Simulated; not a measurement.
# Sb2C3: from a guess to a relaxed structure, part 3 of 4

Where does this trial cell of Sb2C3 go when cell and atoms are let free?

DFT PBE, scalar-relativistic, plane waves, PAW. Earlier steps stand in the parts before.

## (4) Final relaxation

The end of the coarse run is made exact in the group found at a tolerance of 0.06 Å and reduced to its primitive cell.

Input file input.yaml:

```yaml
crystal:
  lattice:
    - [2.8411541025, 1.6403410859, 5.0917973237]
    - [-2.8411541025, 1.6403410859, 5.0917973237]
    - [0.0, -3.2806821718, 5.0917973237]
  atoms:
    - { symbol: Sb, position: [0.8572574093, 0.8572574093, 0.8572574093] }
    - { symbol: Sb, position: [0.6427425907, 0.6427425907, 0.6427425907] }
    - { symbol: Sb, position: [0.3572574093, 0.3572574093, 0.3572574093] }
    - { symbol: Sb, position: [0.1427425907, 0.1427425907, 0.1427425907] }
    - { symbol: C, position: [0.5394377469, 0.25, 0.9605622531] }
    - { symbol: C, position: [0.9605622531, 0.5394377469, 0.25] }
    - { symbol: C, position: [0.25, 0.9605622531, 0.5394377469] }
    - { symbol: C, position: [0.75, 0.0394377469, 0.4605622531] }
    - { symbol: C, position: [0.0394377469, 0.4605622531, 0.75] }
    - { symbol: C, position: [0.4605622531, 0.75, 0.0394377469] }
basis:
  ecutwfc: 420
kpoints:
  mp_grid: { grid: [12, 12, 12] }
hamiltonian:
  xc: pbe
scf:
  occupations: { method: gaussian, width: 0.1 }
output:
  forces: true
  stress: true
  eigenvalues: true
  write_density: true
  write_potential: true
  elf: true
  volumetric_format: npy
relax:
  adjacent_minimum: "off"
  f_tol: 0.01
  max_steps: 80
  cell: { stress_tol: 0.05 }
```

On the command line:

```
dft run input.yaml --threads 1 --pin off --max-ram 2560MiB --backend cpu --events-out ev --progress --plain --runs-dir out
```

The log of the run:

```text
Warning: RAYON_NUM_THREADS=1 ignored (pool sized by the plan → 1); use --threads N
Engine: dft, x86_64-unknown-linux-gnu
Pseudopotentials: kind: paw
Pseudopotential: Sb, paw, valence charge 15, recommended cutoff 420 eV (normal), Sb.paw
Pseudopotential: C, paw, valence charge 4, recommended cutoff 420 eV (normal), C.paw
Functional definition: PBE
  parameter kappa = 0.804
  parameter beta = 0.06672455060314922
  exchange = pbe_x(kappa = kappa, mu = beta*pi^2/3)
  correlation = pbe_c(beta = beta)
Crystal: 10 atoms, lattice volume = 142.381 Å³
Basis set: ecut = 420 eV, 2795 PW (Γ), exchange–correlation on 90×90×90 points (8 copies of the dense FFT grid, shifted against one another)
Bands: 52, of which v1, the nominal top of the filled ones, is band 42 counted from 1 (41 counted from 0)
Symmetry: 12 space group operations
Space group: R-3c (ITA 167), of the structure as read, at distance tolerance 5.2e-5 Å
k-points: 189 of 1728
Non-local potential: Sb, projectors of the file, l = 0: 2, l = 1: 2, l = 2: 2, l = 3: 2
Non-local potential: C, projectors of the file, l = 0: 2, l = 1: 2, l = 2: 1
PAW form: soft (Blöchl's): semilocal exchange-correlation on the pseudo side does not see the compensation charge
PAW one-centre angular grid: Sb, 590 points (default); XC on 64 Gauss nodes
PAW one-centre angular grid: C, 110 points (default); XC on 64 Gauss nodes
Initial density: superposition of atomic densities (neutral atoms: chi_scale 0, normalization atom), corrected by the library's trained network
Initial wavefunctions: pseudopotential atomic-orbital guess
Functional: x = pbe(κ = 0.804, μ = 0.2195149727645171), c = pbe(β = 0.06672455060314922)
SCF iter   1: F=—  HF=-27424.682989 eV  |F-HF|=—  |Δ(HF+E_count)|=         —  Δρ=6.01e-3  dr2=5.25e-2  ethr=1.77e-3  ⟨swp⟩=6.4  Hψ=38636  notcnv=0  defer=71
preconditioner: auto → Kerker (q_TF=auto, 2.499 Å⁻¹)  [metal: Δε(μ)=0.009 eV  Ē_g=9.350 eV  σ=0.100 eV  W_gap=0.05  n_scr=34 (ndim 8)  ℏωp=20.6 eV  f_vac=0.004  D(μ)=7.75/eV (n_scr^D=64)]
SCF iter   2: F=—  HF=-27424.672931 eV  |F-HF|=—  |Δ(HF+E_count)|=   1.01e-2  Δρ=3.25e-3  dr2=1.52e-2  ethr=6.25e-5  ⟨swp⟩=1.0  Hψ=11340  notcnv=0  defer=157
SCF iter   3: F=—  HF=-27424.670637 eV  |F-HF|=—  |Δ(HF+E_count)|=   2.29e-3  Δρ=4.93e-4  dr2=2.41e-4  ethr=1.81e-5  ⟨swp⟩=2.0  Hψ=13075  notcnv=0  defer=157
SCF iter   4: F=—  HF=-27424.670684 eV  |F-HF|=—  |Δ(HF+E_count)|=   4.69e-5  Δρ=1.98e-4  dr2=3.53e-5  ethr=2.87e-7  ⟨swp⟩=3.0  Hψ=19756  notcnv=0  defer=157
SCF iter   5: F=—  HF=-27424.670783 eV  |F-HF|=—  |Δ(HF+E_count)|=   9.93e-5  Δρ=3.27e-5  dr2=1.47e-6  ethr=4.20e-8  ⟨swp⟩=2.0  Hψ=13289  notcnv=0  defer=157
SCF iter   6: F=—  HF=-27424.670784 eV  |F-HF|=—  |Δ(HF+E_count)|=   1.14e-6  Δρ=7.87e-6  dr2=1.18e-7  ethr=1.75e-9  ⟨swp⟩=2.0  Hψ=13308  notcnv=0  defer=157
SCF iter   7: F=-27424.670784 eV  HF=-27424.670784 eV  |F-HF|=4.52e-9  |Δ(HF+E_count)|=   7.04e-8  Δρ=2.50e-6  dr2=2.06e-8  ethr=1.19e-10  ⟨swp⟩=14.1  Hψ=65610  notcnv=0
SCF 1 converged in 7 iterations: F = -27424.670784 eV  dr2 = 2.06e-8
relax step   1: F+E_penalty+E_count = -27424.67078408 eV  Δ(F+E_penalty+E_count) = +0.000e0 eV  max|allowed force component| = 2.768e-2 eV/Å  Δτ_max = 0.0000 Å  P = -0.035 GPa  Ω = 142.381 Å³  (7 SCF iters, dr2 threshold 1.00e-7 eV, accepted)
Crystal: 10 atoms, lattice volume = 142.307 Å³
Basis set: ecut = 420 eV, 2807 PW (Γ), exchange–correlation on 90×90×90 points (8 copies of the dense FFT grid, shifted against one another)
Initial density: handed on by an earlier stage of this run
Initial wavefunctions: those handed on with the density
iter 1 solved again at ethr=7.38e-7 eV; its pass at ethr=3.10e-3 eV (dr2=6.20e-4 eV) is discarded
SCF iter   1: F=—  HF=-27424.671146 eV  |F-HF|=—  |Δ(HF+E_count)|=         —  Δρ=7.16e-4  dr2=5.28e-4  ethr=7.38e-7  ⟨swp⟩=2.5  Hψ=45942  notcnv=0
preconditioner: auto → Kerker (q_TF=auto, 2.499 Å⁻¹)  [metal: Δε(μ)=0.008 eV  Ē_g=9.345 eV  σ=0.100 eV  W_gap=0.05  n_scr=34 (ndim 8)  ℏωp=20.6 eV  f_vac=0.001  D(μ)=7.87/eV (n_scr^D=70)]
SCF iter   2: F=—  HF=-27424.671085 eV  |F-HF|=—  |Δ(HF+E_count)|=   6.17e-5  Δρ=4.16e-4  dr2=2.04e-4  ethr=6.28e-7  ⟨swp⟩=1.0  Hψ=9828  notcnv=0
SCF iter   3: F=—  HF=-27424.671048 eV  |F-HF|=—  |Δ(HF+E_count)|=   3.68e-5  Δρ=5.36e-5  dr2=5.09e-6  ethr=2.42e-7  ⟨swp⟩=2.0  Hψ=12692  notcnv=0
SCF iter   4: F=—  HF=-27424.671128 eV  |F-HF|=—  |Δ(HF+E_count)|=   7.96e-5  Δρ=1.17e-5  dr2=2.76e-7  ethr=6.06e-9  ⟨swp⟩=2.0  Hψ=13476  notcnv=0
iter 5 did not close the SCF: its close was put off for the readings that it lacked (scf_convergence_deferred on its scf_iter line)
SCF iter   5: F=-27424.671128 eV  HF=-27424.671128 eV  |F-HF|=7.48e-9  |Δ(HF+E_count)|=   6.11e-8  Δρ=3.63e-6  dr2=3.05e-8  ethr=3.29e-10  ⟨swp⟩=2.0  Hψ=13342  notcnv=0
SCF iter   6: F=-27424.671128 eV  HF=-27424.671128 eV  |F-HF|=3.64e-10  |Δ(HF+E_count)|=   1.05e-8  Δρ=1.30e-6  dr2=3.80e-9  ethr=3.64e-11  ⟨swp⟩=5.8  Hψ=56114  notcnv=0
SCF 2 converged in 6 iterations: F = -27424.671128 eV  dr2 = 3.80e-9
relax step   2: F+E_penalty+E_count = -27424.67112759 eV  Δ(F+E_penalty+E_count) = -3.435e-4 eV  max|allowed force component| = 4.475e-2 eV/Å  Δτ_max = 0.0057 Å  P = +0.001 GPa  Ω = 142.307 Å³  energy of the carried Pulay correction = +1.213e-4 eV  (6 SCF iters, dr2 threshold 1.20e-7 eV, accepted)
Crystal: 10 atoms, lattice volume = 142.244 Å³
iter 1 solved again at ethr=1.28e-7 eV; its pass at ethr=3.10e-3 eV (dr2=1.07e-4 eV) is discarded
SCF iter   1: F=—  HF=-27424.671373 eV  |F-HF|=—  |Δ(HF+E_count)|=         —  Δρ=3.93e-4  dr2=1.22e-4  ethr=1.28e-7  ⟨swp⟩=3.1  Hψ=46502  notcnv=0
preconditioner: auto → Kerker (q_TF=auto, 2.499 Å⁻¹)  [metal: Δε(μ)=0.007 eV  Ē_g=9.348 eV  σ=0.100 eV  W_gap=0.04  n_scr=34 (ndim 8)  ℏωp=20.7 eV  f_vac=0.001  D(μ)=7.91/eV (n_scr^D=70)]
SCF iter   2: F=—  HF=-27424.671351 eV  |F-HF|=—  |Δ(HF+E_count)|=   2.18e-5  Δρ=1.99e-4  dr2=3.07e-5  ethr=1.28e-7  ⟨swp⟩=2.0  Hψ=17512  notcnv=0
SCF iter   3: F=—  HF=-27424.671349 eV  |F-HF|=—  |Δ(HF+E_count)|=   1.87e-6  Δρ=3.48e-5  dr2=1.34e-6  ethr=3.65e-8  ⟨swp⟩=2.8  Hψ=18521  notcnv=0
SCF iter   4: F=—  HF=-27424.671350 eV  |F-HF|=—  |Δ(HF+E_count)|=   2.24e-7  Δρ=7.63e-6  dr2=1.61e-7  ethr=1.59e-9  ⟨swp⟩=1.1  Hψ=9893  notcnv=0
iter 5 did not close the SCF: its close was put off for the readings that it lacked (scf_convergence_deferred on its scf_iter line)
SCF iter   5: F=-27424.671350 eV  HF=-27424.671350 eV  |F-HF|=3.86e-9  |Δ(HF+E_count)|=   1.85e-8  Δρ=2.81e-6  dr2=1.92e-8  ethr=1.92e-10  ⟨swp⟩=3.0  Hψ=19577  notcnv=0
SCF iter   6: F=-27424.671350 eV  HF=-27424.671350 eV  |F-HF|=4.77e-10  |Δ(HF+E_count)|=   6.46e-9  Δρ=8.38e-7  dr2=1.64e-9  ethr=2.28e-11  ⟨swp⟩=5.9  Hψ=55130  notcnv=0
SCF 3 converged in 6 iterations: F = -27424.671350 eV  dr2 = 1.64e-9
relax step   3: F+E_penalty+E_count = -27424.67134957 eV  Δ(F+E_penalty+E_count) = -2.220e-4 eV  max|allowed force component| = 3.160e-2 eV/Å  Δτ_max = 0.0036 Å  P = +0.015 GPa  Ω = 142.244 Å³  energy of the carried Pulay correction = +2.244e-4 eV  (6 SCF iters, dr2 threshold 1.54e-7 eV, accepted)
Crystal: 10 atoms, lattice volume = 142.281 Å³
iter 1 solved again at ethr=1.06e-7 eV; its pass at ethr=3.10e-3 eV (dr2=8.88e-5 eV) is discarded
SCF iter   1: F=—  HF=-27424.671541 eV  |F-HF|=—  |Δ(HF+E_count)|=         —  Δρ=2.66e-4  dr2=1.03e-4  ethr=1.06e-7  ⟨swp⟩=2.2  Hψ=42936  notcnv=0
preconditioner: auto → Kerker (q_TF=auto, 2.499 Å⁻¹)  [metal: Δε(μ)=0.004 eV  Ē_g=9.346 eV  σ=0.100 eV  W_gap=0.02  n_scr=34 (ndim 8)  ℏωp=20.6 eV  f_vac=0.001  D(μ)=7.88/eV (n_scr^D=70)]
SCF iter   2: F=—  HF=-27424.671526 eV  |F-HF|=—  |Δ(HF+E_count)|=   1.45e-5  Δρ=1.46e-4  dr2=3.25e-5  ethr=1.06e-7  ⟨swp⟩=2.0  Hψ=12938  notcnv=0
SCF iter   3: F=—  HF=-27424.671591 eV  |F-HF|=—  |Δ(HF+E_count)|=   6.48e-5  Δρ=2.28e-5  dr2=7.24e-7  ethr=3.86e-8  ⟨swp⟩=2.0  Hψ=13032  notcnv=0
iter 4 did not close the SCF: its close was put off for the readings that it lacked (scf_convergence_deferred on its scf_iter line)
SCF iter   4: F=-27424.671591 eV  HF=-27424.671591 eV  |F-HF|=8.08e-10  |Δ(HF+E_count)|=   2.42e-8  Δρ=5.94e-6  dr2=4.33e-8  ethr=8.61e-10  ⟨swp⟩=2.3  Hψ=15350  notcnv=0
iter 5 did not close the SCF: its close was put off for the readings that it lacked (scf_convergence_deferred on its scf_iter line)
SCF iter   5: F=-27424.671591 eV  HF=-27424.671591 eV  |F-HF|=9.82e-11  |Δ(HF+E_count)|=   7.03e-9  Δρ=1.41e-6  dr2=3.77e-9  ethr=5.15e-11  ⟨swp⟩=3.0  Hψ=18850  notcnv=0
SCF iter   6: F=-27424.671591 eV  HF=-27424.671591 eV  |F-HF|=5.46e-11  |Δ(HF+E_count)|=  9.53e-10  Δρ=3.16e-7  dr2=2.15e-10  ethr=4.48e-12  ⟨swp⟩=5.2  Hψ=52765  notcnv=0
SCF 4 converged in 6 iterations: F = -27424.671591 eV  dr2 = 2.15e-10
relax step   4: F+E_penalty+E_count = -27424.67159084 eV  Δ(F+E_penalty+E_count) = -2.413e-4 eV  max|allowed force component| = 1.218e-3 eV/Å  Δτ_max = 0.0023 Å  P = +0.009 GPa  Ω = 142.281 Å³  energy of the carried Pulay correction = +1.636e-4 eV  (6 SCF iters, dr2 threshold 6.24e-8 eV, accepted)
Initial wavefunctions: pseudopotential atomic-orbital guess (no wavefunctions were taken with the density)
iter 1 solved again at ethr=1.53e-7 eV; its pass at ethr=3.10e-3 eV (dr2=1.28e-4 eV) is discarded
SCF iter   1: F=—  HF=-27424.671342 eV  |F-HF|=—  |Δ(HF+E_count)|=         —  Δρ=8.20e-6  dr2=1.23e-8  ethr=1.53e-7  ⟨swp⟩=3.0  Hψ=61910  notcnv=0
eigensolver tolerance schedule: the retry pair's looser diagonalisation over-reported the residual by 10403.18 of it (diagonalisation noise at 1.05 of the residual, at the tolerance the schedule requests for it); recorded, not acted on — ethr = c·dr2/N_el stays at c = 1.0e-1
SCF iter   2: F=—  HF=-27424.671420 eV  |F-HF|=—  |Δ(HF+E_count)|=   7.79e-5  Δρ=4.43e-6  dr2=3.20e-9  ethr=1.47e-11  ⟨swp⟩=3.5  Hψ=26119  notcnv=0
SCF iter   3: F=—  HF=-27424.671420 eV  |F-HF|=—  |Δ(HF+E_count)|=   2.45e-8  Δρ=1.60e-6  dr2=4.63e-10  ethr=3.81e-12  ⟨swp⟩=2.0  Hψ=14169  notcnv=0
iter 4 did not close the SCF: its close was put off for the readings that it lacked (scf_convergence_deferred on its scf_iter line)
SCF iter   4: F=-27424.671420 eV  HF=-27424.671420 eV  |F-HF|=1.09e-11  |Δ(HF+E_count)|=   3.58e-9  Δρ=1.65e-7  dr2=2.80e-11  ethr=1.00e-12  ⟨swp⟩=2.0  Hψ=14013  notcnv=0
iter 5 did not close the SCF: its close was put off for the readings that it lacked (scf_convergence_deferred on its scf_iter line)
SCF iter   5: F=-27424.671420 eV  HF=-27424.671420 eV  |F-HF|=0.00e0  |Δ(HF+E_count)|=  3.64e-12  Δρ=5.49e-8  dr2=5.95e-12  ethr=1.00e-12  ⟨swp⟩=1.0  Hψ=9828  notcnv=0
iter 6 did not close the SCF: its close was put off for the readings that it lacked (scf_convergence_deferred on its scf_iter line)
SCF iter   6: F=-27424.671420 eV  HF=-27424.671420 eV  |F-HF|=1.09e-11  |Δ(HF+E_count)|=  1.09e-11  Δρ=1.86e-8  dr2=9.63e-13  ethr=1.00e-12  ⟨swp⟩=1.0  Hψ=9828  notcnv=0
iter 7 did not close the SCF: its close was put off for the readings that it lacked (scf_convergence_deferred on its scf_iter line)
SCF iter   7: F=-27424.671420 eV  HF=-27424.671420 eV  |F-HF|=0.00e0  |Δ(HF+E_count)|=  1.09e-11  Δρ=5.33e-9  dr2=4.10e-14  ethr=1.00e-12  ⟨swp⟩=1.0  Hψ=9828  notcnv=0
SCF iter   8: F=-27424.671420 eV  HF=-27424.671420 eV  |F-HF|=0.00e0  |Δ(HF+E_count)|=  1.46e-11  Δρ=1.44e-9  dr2=2.52e-15  ethr=1.00e-12  ⟨swp⟩=3.1  Hψ=32559  notcnv=0
SCF 5 converged in 8 iterations: F = -27424.671420 eV  dr2 = 2.52e-15
relax step   5: F+E_penalty+E_count = -27424.67142009 eV  Δ(F+E_penalty+E_count) = +1.708e-4 eV  max|allowed force component| = 1.261e-3 eV/Å  Δτ_max = 0.0000 Å  P = +0.008 GPa  Ω = 142.281 Å³  stress off target by 8.61e-3 GPa  SCF on the basis re-selected at this cell (its energy is not comparable with the rows above)  (8 SCF iters)
basis re-selected at this cell: Δ(F+E_penalty+E_count) = +1.708e-4 eV, ΔP = -0.001 GPa vs the last step (what re-selecting the basis moved, of the pressure what is left beyond the Pulay correction that the steps carried, after the strain that the cell walked since its last selection, with what the two solves' SCF thresholds leave and, on support functions, any second-order correction that the steps lacked; it is no measure of the basis error at this ecutwfc). This SCF's stress stands 8.61e-3 GPa from its target on what of the cell is left free (relax.cell.stress_tol is 5.00e-2 GPa) and its largest allowed force component is 1.26e-3 eV/Å (relax.f_tol is 1.00e-2 eV/Å): within both
SCF converged after 8 iterations
Free energy (F): -27424.671420 eV
Harris-Foulkes:  -27424.671420 eV  (|F-HF|=0.00e0)
Internal energy: -27424.632005 eV  (E = F + TS)
E sigma→0 (E₀):  -27424.651712 eV
Entropy (-TS):   -0.039415 eV (-3.942 meV/atom)
Fermi energy:    11.230496 eV
--- Per-component energies (eV) ---
  E_band       = -476.546927
  E_kinetic    = 1337.748318
  E_local      = -6378.935561  (includes V_loc(G=0)·N_el)
  E_nonlocal   = 1631.161755
  E_hartree    = 2854.723107
  E_xc         = -835.311096
  E_vxc        = -734.298300  (∫ρ·V_xc dr)
  E_paw        = -18909.808673  (= ΣΔE_a)
  E_vpaw       = -2041.669376  (= ΣTr[D̂ρ^β])
  E_aug_tail   = 0.000024  (compensation charges beyond the density's cutoff)
  E_ewald      = -7124.209879
  E_smearing   = -0.039415  (= −TS)
  E_closure    = 0.000000  (closes the sum)
  Σ components = -27424.671420   (vs F -27424.671420, Δ=0.00e0)
--- Forces (eV/Å), atoms counted from 1 ---
  atom   1  Sb    -0.00000000    -0.00000000     0.00126064
  atom   2  Sb     0.00000000    -0.00000000    -0.00126064
  atom   3  Sb    -0.00000000     0.00000000     0.00126064
  atom   4  Sb    -0.00000000     0.00000000    -0.00126064
  atom   5  C     -0.00041602    -0.00072056    -0.00000000
  atom   6  C      0.00083203    -0.00000000     0.00000000
  atom   7  C     -0.00041602     0.00072056     0.00000000
  atom   8  C      0.00041602    -0.00072056    -0.00000000
  atom   9  C     -0.00083203     0.00000000    -0.00000000
  atom  10  C      0.00041602     0.00072056     0.00000000
  max |Σ_I F_I| component: 3.78e-17 eV/Å
--- Stress (GPa, compression-positive) ---
        0.008612       0.000000       0.000000
        0.000000       0.008612       0.000000
        0.000000       0.000000       0.005599
  P = ⅓ Tr σ = 0.0076 GPa (0.076 kbar)
--- Band table (eV; the first three rows and the last of 189) ---
  k-point 0: bands = ["-17.8443", "-17.8443", "-17.8356", "-17.8305", "-17.8305", "-17.8228", "-17.8204", "-17.8204", "-17.8027", "-17.8027", "-17.7897", "-17.7841", "-17.7841", "-17.7816", "-17.7816", "-17.7814", "-17.7814", "-17.7654", "-17.7649", "-17.7649", "-4.1055", "0.3398", "0.6804", "0.8277", "0.8277", "1.1804", "2.0038", "2.0038", "3.1794", "4.9441", "4.9441", "5.7322", "6.9931", "6.9931", "7.1484", "10.1061", "10.1061", "10.1887", "11.0731", "11.0731", "11.5377", "11.5377", "11.6775", "11.6775", "12.2862", "14.0851", "14.2776", "16.3938", "16.3938", "16.4458", "16.8625", "16.8625"]
  k-point 1: bands = ["-17.8450", "-17.8445", "-17.8356", "-17.8306", "-17.8283", "-17.8269", "-17.8210", "-17.8170", "-17.8029", "-17.8029", "-17.7904", "-17.7854", "-17.7848", "-17.7832", "-17.7826", "-17.7786", "-17.7779", "-17.7656", "-17.7653", "-17.7646", "-4.0643", "0.1850", "0.4461", "0.7601", "0.7886", "1.5943", "1.9782", "2.0163", "3.0622", "5.0662", "5.1781", "5.6870", "6.8729", "7.1664", "7.4330", "9.6555", "10.0693", "10.1105", "11.0692", "11.0739", "11.2356", "11.3569", "11.7396", "11.7491", "12.6806", "14.2737", "14.2764", "16.1280", "16.2584", "16.5841", "16.8126", "17.0482"]
  k-point 2: bands = ["-17.8461", "-17.8449", "-17.8357", "-17.8337", "-17.8289", "-17.8246", "-17.8212", "-17.8142", "-17.8037", "-17.8032", "-17.7908", "-17.7874", "-17.7865", "-17.7848", "-17.7830", "-17.7752", "-17.7724", "-17.7674", "-17.7653", "-17.7640", "-3.9406", "-0.3453", "0.2290", "0.6876", "0.8764", "1.8720", "2.0555", "2.1236", "2.8648", "5.3919", "5.5451", "5.8338", "6.8980", "7.5611", "7.8958", "8.8255", "9.8659", "9.8869", "10.7847", "10.8169", "11.0479", "11.2117", "11.7224", "11.8622", "13.3235", "14.2546", "14.6094", "15.7103", "16.1397", "16.5105", "16.8718", "17.2398"]
  k-point 188: bands = ["-17.8402", "-17.8402", "-17.8402", "-17.8402", "-17.8337", "-17.8337", "-17.8109", "-17.8109", "-17.8109", "-17.8109", "-17.7867", "-17.7867", "-17.7867", "-17.7867", "-17.7730", "-17.7730", "-17.7671", "-17.7671", "-17.7671", "-17.7671", "-2.8815", "-2.8815", "1.2086", "1.2086", "1.2086", "1.2086", "1.7346", "1.7346", "5.1539", "5.1539", "6.7464", "6.7464", "6.7464", "6.7464", "8.1788", "8.1788", "9.5093", "9.5093", "9.5093", "9.5093", "11.5424", "11.5424", "11.5424", "11.5424", "13.2448", "13.2448", "14.7322", "14.7322", "16.6627", "16.6627", "18.0596", "18.0596"]
--- Relaxed structure (4 steps of the walk, 4 accepted, 1 SCFs on fresh bases) ---
  F+E_penalty+E_count = -27424.67142009 eV   max|allowed force component| = 1.261e-3 eV/Å   (the final SCF, on the basis selected at the relaxed cell)
  cell:  # Å, volume = 142.2814 Å³
    - [2.843693593775705, 1.6418072618592179, 5.079159647978771]
    - [-2.843693593775705, 1.6418072618592179, 5.079159647978771]
    - [-4.662529183015529e-34, -3.283614523718435, 5.079159647978771]
  atoms:
    - { symbol: Sb, position: [0.8573167861450419, 0.8573167861450419, 0.8573167861450417] }
    - { symbol: Sb, position: [0.6426832138549581, 0.6426832138549581, 0.6426832138549581] }
    - { symbol: Sb, position: [0.3573167861450417, 0.3573167861450417, 0.3573167861450417] }
    - { symbol: Sb, position: [0.14268321385495827, 0.14268321385495827, 0.14268321385495825] }
    - { symbol: C, position: [0.5401859796804936, 0.25, 0.9598140203195062] }
    - { symbol: C, position: [0.9598140203195064, 0.5401859796804936, 0.24999999999999994] }
    - { symbol: C, position: [0.24999999999999983, 0.9598140203195065, 0.5401859796804935] }
    - { symbol: C, position: [0.75, 0.04018597968049359, 0.4598140203195063] }
    - { symbol: C, position: [0.040185979680493644, 0.45981402031950636, 0.75] }
    - { symbol: C, position: [0.45981402031950636, 0.75, 0.040185979680493644] }
```

It took 16 min on 1 thread of AMD EPYC (Zen 3), shared host; peak memory 1.1 GiB.

Relaxation path:

| step | E - E(step 1) (eV/cell) | largest force component (eV/Å) | pressure (GPa) | volume (Å³) |
| --- | --- | --- | --- | --- |
| 1 | 0.0000 | 0.0277 | -0.03 | 142.38 |
| 2 | -0.0003 | 0.0447 | 0.00 | 142.31 |
| 3 | -0.0006 | 0.0316 | 0.01 | 142.24 |
| 4 | -0.0008 | 0.0012 | 0.01 | 142.28 |
| 5 | -0.0006 | 0.0013 | 0.01 | 142.28 |

Step 1 is the start. Step 5 repeats the geometry before it on a plane-wave basis chosen anew for that cell, so its energy need not be comparable with the rows above.

Lengths and angles in the start's conventional setting:

|  | before | after | change |
| --- | --- | --- | --- |
| a (Å) | 5.682 | 5.687 | +0.1 % |
| b (Å) | 5.682 | 5.687 | +0.1 % |
| c (Å) | 15.275 | 15.237 | -0.2 % |
| volume (Å³/atom) | 14.24 | 14.23 | -0.1 % |
| shortest distance (Å) | 2.224 | 2.222 | -0.1 % |
| space group (0.01 Å) | R-3c | R-3c | same |

The run keeps the 12 symmetry operations of the start, so it could not have lowered the symmetry.

Axes a, b and c in the maps are those of this run's conventional cell (a, b, c = 5.687, 5.687, 15.237 Å).

Density in a lattice plane of the grid's cell (edges 5.69 and 15.24 Å, at 0.000 of the third edge), which holds Sb and C.

Values in e/Å³, 12 rows by 6 columns:
```
 0.73  0.21  0.06  0.50  1.62  0.46
10.62  0.53  0.15  0.12  0.15  0.46
 0.18  0.86  1.62  0.20  0.06  0.16
10.64  0.53  0.15  0.12  0.15  0.46
 0.73  0.21  0.06  0.50  1.62  0.46
 0.03  0.05  0.15  0.18  0.15  0.05
 0.73  0.46  1.62  0.50  0.06  0.21
10.64  0.46  0.15  0.12  0.15  0.53
 0.18  0.16  0.06  0.20  1.62  0.86
10.62  0.46  0.15  0.12  0.15  0.53
 0.73  0.46  1.62  0.50  0.06  0.21
 0.03  0.05  0.15  0.18  0.15  0.05
```
Columns run along the first of these edges and rows up along the second, over one cell in 6 and 12 even steps from the bottom left corner. Atoms in the plane (fractional): Sb at (1.00, 0.86), Sb at (0.00, 0.64), Sb at (1.00, 0.36), Sb at (0.00, 0.14), C at (0.71, 0.25), C at (0.29, 0.75).

ELF in the same plane.

Values, 12 rows by 6 columns:
```
0.30 0.29 0.04 0.72 0.24 0.66
0.01 0.31 0.25 0.17 0.25 0.27
0.11 0.79 0.24 0.39 0.04 0.12
0.00 0.31 0.25 0.17 0.25 0.27
0.30 0.29 0.04 0.72 0.24 0.66
0.02 0.05 0.25 0.13 0.25 0.05
0.30 0.66 0.24 0.72 0.04 0.29
0.00 0.27 0.25 0.17 0.25 0.31
0.11 0.12 0.04 0.39 0.24 0.79
0.01 0.27 0.25 0.17 0.25 0.31
0.30 0.66 0.24 0.72 0.04 0.29
0.02 0.05 0.25 0.13 0.25 0.05
```
Columns run along the first of these edges and rows up along the second, over one cell in 6 and 12 even steps from the bottom left corner. Atoms in the plane (fractional): Sb at (1.00, 0.86), Sb at (0.00, 0.64), Sb at (1.00, 0.36), Sb at (0.00, 0.14), C at (0.71, 0.25), C at (0.29, 0.75).

Both are smooth fields of the valence electrons: close to the nuclei they are not physical.

The highest ELF values outside the cores: 0.86 in the shell around C, 0.7 Å from C; 0.86 on the C–Sb line, 0.8 Å from C.

(Part 3 of 4 ends here.)
